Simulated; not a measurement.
# SnH2+ (doublet): one geometry, many settings at distance Sn1–H2 = 4.530 Å

What do other methods and options give for SnH2+ (doublet) at this geometry, and how long do they take?

Method: the settings change from run to run; program: unnamed code, Gaussian basis.

25 further runs of the same task are left out: 6 for a known fault of the program, 19 that didn't finish.

### 1 The geometry

The geometry derives from a PBE0/def2-TZVP stationary point (not a proven minimum). One bond is set to the value named and the two fragments are kept rigid. No spin-orbit coupling is included. Elements past krypton take def2 core potentials.

3 atoms, charge 1, spin multiplicity 2.

Atoms are counted from 1 here; the program's logs count them from 0.

Bond lengths: Sn1–H3 1.655 Å.

Coordinates:

```xyz
3
H2Sn
Sn    0.0000    0.0000    0.9582
H     0.0000    0.0000   -3.5718
H     0.0000    0.0000    2.6136
```

### 2 CCSDT(Q)/B on UHF/def2-SVP

File in.yaml:

```yaml
crystal:
  periodic: [false, false, false]
  atoms:
    - {symbol: Sn, position_ang: [0.000000, 0.000000, 0.958200]}
    - {symbol: H, position_ang: [0.000000, 0.000000, -3.571800]}
    - {symbol: H, position_ang: [0.000000, 0.000000, 2.613600]}
basis:
  gaussian: {orbitals: def2-SVP}
total_charge: 1
magnetization: {spin_polarized: true, initial_magnetization: 1}
correlation: {method: ccsdt_q_b, electrons: outside_noble_gas}
```

Launch:

```bash
$ dft run in.yaml --threads 1 --pin off --events-out ev --progress --plain --max-ram 2393MiB
```

Standard output (excerpt; [...] marks lines left out):

```text
Functional definition: HF
  name "HF"
  cite "Fock, Z. Phys. 61, 126 (1930) doi:10.1007/BF01340294"
  parent pbe
[...]
734 factors; integrals over basis functions are off by at most 1.6e-7 eV
[...]
mean field -5827.23687108 eV, -214.1470051693 hartree, gradient 3.0e-6 eV, S^2 0.750001; 12 other end points of the search recorded, 0 dependent functions left out
determinant -5827.23687108 eV, -214.1470051693 hartree, with singles and doubles -5829.04557997 eV, -214.2134739949 hartree
determinant -5825.50525681 eV, -214.0833695185 hartree, with singles and doubles -5826.79236626 eV, -214.1306699185 hartree
determinant -5824.96665655 eV, -214.0635763238 hartree, with singles and doubles -5826.39323426 eV, -214.1160020878 hartree
determinant -5824.96331823 eV, -214.0634536429 hartree, with singles and doubles -5826.38621930 eV, -214.1157442928 hartree
determinant -5821.78560683 eV, -213.9466749031 hartree, with singles and doubles -5822.75978169 eV, -213.9824751688 hartree
9 core orbitals not correlated: weight in the atoms' cores, before any rotation towards them, 0.999 or more for the frozen orbitals, at most 0.001 for the correlated occupied ones
reference -5827.23687108 eV, -214.1470051693 hartree; 3, 2 occupied and 24, 25 virtual orbitals, 734 factors
second order -1.29878043 eV of doubles, -0.00000000 eV of singles
cycle   1  -1.63279716 eV  change   -3.3e-1 eV  update   5.8e-2
[...]
cycle  13  -1.83303479 eV  change    3.9e-7 eV  update   2.5e-7
perturbative correction -0.00062432 eV, -0.0000229434 hartree
Total energy: -5829.07053019 eV, -214.2143908987 hartree
```

It took 3.6 s on 1 thread of Intel Xeon Platinum 8488C, shared host.

From the report: ⟨S²⟩ of the determinant 0.750 (pure doublet: 0.75); correlation -1.8337 eV; T1 0.009; largest double amplitude 0.07.

### 3 CASSCF(3,8)/def2-SVP

in.yaml: that of step 2 with these lines changed.

```diff
@@ -9,3 +9,3 @@
 total_charge: 1
-magnetization: {spin_polarized: true, initial_magnetization: 1}
-correlation: {method: ccsdt_q_b, electrons: outside_noble_gas}
+magnetization: {spin_polarized: false, initial_magnetization: 1}
+correlation: {active_space: {window: {electrons: 3, orbitals: 8}}}
```

Launched as before.

Standard output:

```text
Functional definition: HF
  name "HF"
  cite "Fock, Z. Phys. 61, 126 (1930) doi:10.1007/BF01340294"
  parent pbe
  exchange = exact_x
  correlation = 0
445 factors; integrals over basis functions are off by at most 5.3e-4 eV
mean field evaluation 1: about -5826.7274 eV, gradient 8.2e0 eV
mean field evaluation 2: about -5826.7376 eV, gradient 8.3e0 eV
mean field evaluation 4: about -5827.2298 eV, gradient 7.5e-1 eV
mean field evaluation 8: about -5827.2359 eV, gradient 2.7e-1 eV
mean field -5827.23682684 eV, -214.1470035432 hartree, gradient 2.8e-6 eV, S^2 0.750000; 0 other end points of the search recorded, 0 dependent functions left out
reference -5827.23682684 eV, -214.1470035432 hartree; 12, 11 occupied and 24, 25 virtual orbitals, 445 factors
state -5828.07739088 eV, -214.1778937020 hartree
Total energy: -5828.07739088 eV, -214.1778937020 hartree
```

Wall time 10 s (1 thread of Intel Xeon Platinum 8488C, shared host).

From the report: 224 determinants; active occupations 1.91, 1.00, 0.04, 0.04, 0.01, 0.00, 0.00, 0.00.

### 4 NEVPT4(SD)(3,8)/def2-SVP

in.yaml: that of step 3 with these lines changed.

```diff
@@ -10,2 +10,2 @@
 magnetization: {spin_polarized: false, initial_magnetization: 1}
-correlation: {active_space: {window: {electrons: 3, orbitals: 8}}}
+correlation: {method: fic_nevpt4_sd, electrons: outside_noble_gas, active_space: {window: {electrons: 3, orbitals: 8}, states: [{multiplicity: 2, weights: [1, 1, 1]}], root: 0}}
```

The command is unchanged.

Standard output (excerpt; [...] marks lines left out):

```text
Functional definition: HF
  name "HF"
  cite "Fock, Z. Phys. 61, 126 (1930) doi:10.1007/BF01340294"
  parent pbe
[...]
734 factors; integrals over basis functions are off by at most 1.6e-7 eV
[...]
mean field -5827.23685399 eV, -214.1470045413 hartree, gradient 2.9e-6 eV, S^2 0.750000; 0 other end points of the search recorded, 0 dependent functions left out
reference -5827.23685399 eV, -214.1470045413 hartree; 12, 11 occupied and 24, 25 virtual orbitals, 734 factors
state -5827.86641504 eV, -214.1701404831 hartree
state -5825.39918437 eV, -214.0794714283 hartree
state -5825.39918437 eV, -214.0794714282 hartree
state -5827.86641504 eV, -214.1701404831 hartree; corrected -5829.04646454 eV, -214.2135065022 hartree
state -5825.39918437 eV, -214.0794714283 hartree; corrected -5826.71125018 eV, -214.1276889576 hartree
state -5825.39918437 eV, -214.0794714282 hartree; corrected -5826.71125018 eV, -214.1276889575 hartree
Total energy: -5829.04646454 eV, -214.2135065022 hartree
```

It took 10 s on 1 thread of Intel Xeon Platinum 8488C, shared host.

From the report: 112 determinants; active occupations (of the averaged states) 1.31, 0.99, 0.34, 0.34, 0.01, 0.00, 0.00, 0.00.

### 5 CISD/def2-mTZVP

File in.yaml:

```yaml
crystal:
  periodic: [false, false, false]
  atoms:
    - {symbol: Sn, position_ang: [0.000000, 0.000000, 0.958200]}
    - {symbol: H, position_ang: [0.000000, 0.000000, -3.571800]}
    - {symbol: H, position_ang: [0.000000, 0.000000, 2.613600]}
basis:
  gaussian: {orbitals: def2-mTZVP}
total_charge: 1
magnetization: {spin_polarized: false, initial_magnetization: 1}
correlation: {active_space: {ras: {orbitals: [11, 1, 30], electrons: 23, max_holes: 2, max_particles: 2}, fixed_orbitals: true}}
```

The command is unchanged.

Standard output:

```text
Functional definition: HF
  name "HF"
  cite "Fock, Z. Phys. 61, 126 (1930) doi:10.1007/BF01340294"
  parent pbe
  exchange = exact_x
  correlation = 0
504 factors; integrals over basis functions are off by at most 2.8e-4 eV
mean field evaluation 1: about -5826.6776 eV, gradient 8.8e0 eV
mean field evaluation 2: about -5826.7006 eV, gradient 8.8e0 eV
mean field evaluation 4: about -5827.2763 eV, gradient 8.6e-1 eV
mean field evaluation 8: about -5827.2896 eV, gradient 4.9e-2 eV
mean field -5827.28961087 eV, -214.1489433207 hartree, gradient 1.0e-6 eV, S^2 0.750000; 0 other end points of the search recorded, 0 dependent functions left out
reference -5827.28961087 eV, -214.1489433207 hartree; 12, 11 occupied and 30, 31 virtual orbitals, 504 factors
state -5831.27273884 eV, -214.2953205738 hartree
Total energy: -5831.27273884 eV, -214.2953205738 hartree
```

Run time: 18 s. Hardware: 1 thread of Intel Xeon Platinum 8488C, shared host.

From the report: 75,896 determinants.

### 6 The runs in one table

Where basis and cores are those of an earlier FCI/def2-SVP run (-5829.0707 eV), and the state is the same kind, the miss against it is given.

| level | correlated | functions | energy (eV) | from FCI (meV) | time |
| --- | --- | --- | --- | --- | --- |
| CCSDT(Q)/B on UHF/def2-SVP | outside noble gas | 36 | -5829.0705 | 0.2 | 3.6 s |
| CASSCF(3,8)/def2-SVP |  | 36 | -5828.0774 | 993.3 | 10 s |
| NEVPT4(SD)(3,8)/def2-SVP (lowest root of an average) | outside noble gas | 36 | -5829.0465 |  | 10 s |
| CISD/def2-mTZVP | all | 42 | -5831.2727 |  | 18 s |

### 7 Summary of results

| quantity | value |
| --- | --- |
| runs | 4 |
| quickest | CCSDT(Q)/B on UHF/def2-SVP, 3.6 s |
| slowest | CISD/def2-mTZVP, 18 s |

In words: Total energies in different bases, with other cores or another treatment of relativity can't be set against each other. CISD/def2-mTZVP took 5 times as long as CCSDT(Q)/B on UHF/def2-SVP; the jobs differ in more than the method. Hartree-Fock, CASSCF and CASCI lack dynamic correlation by design.
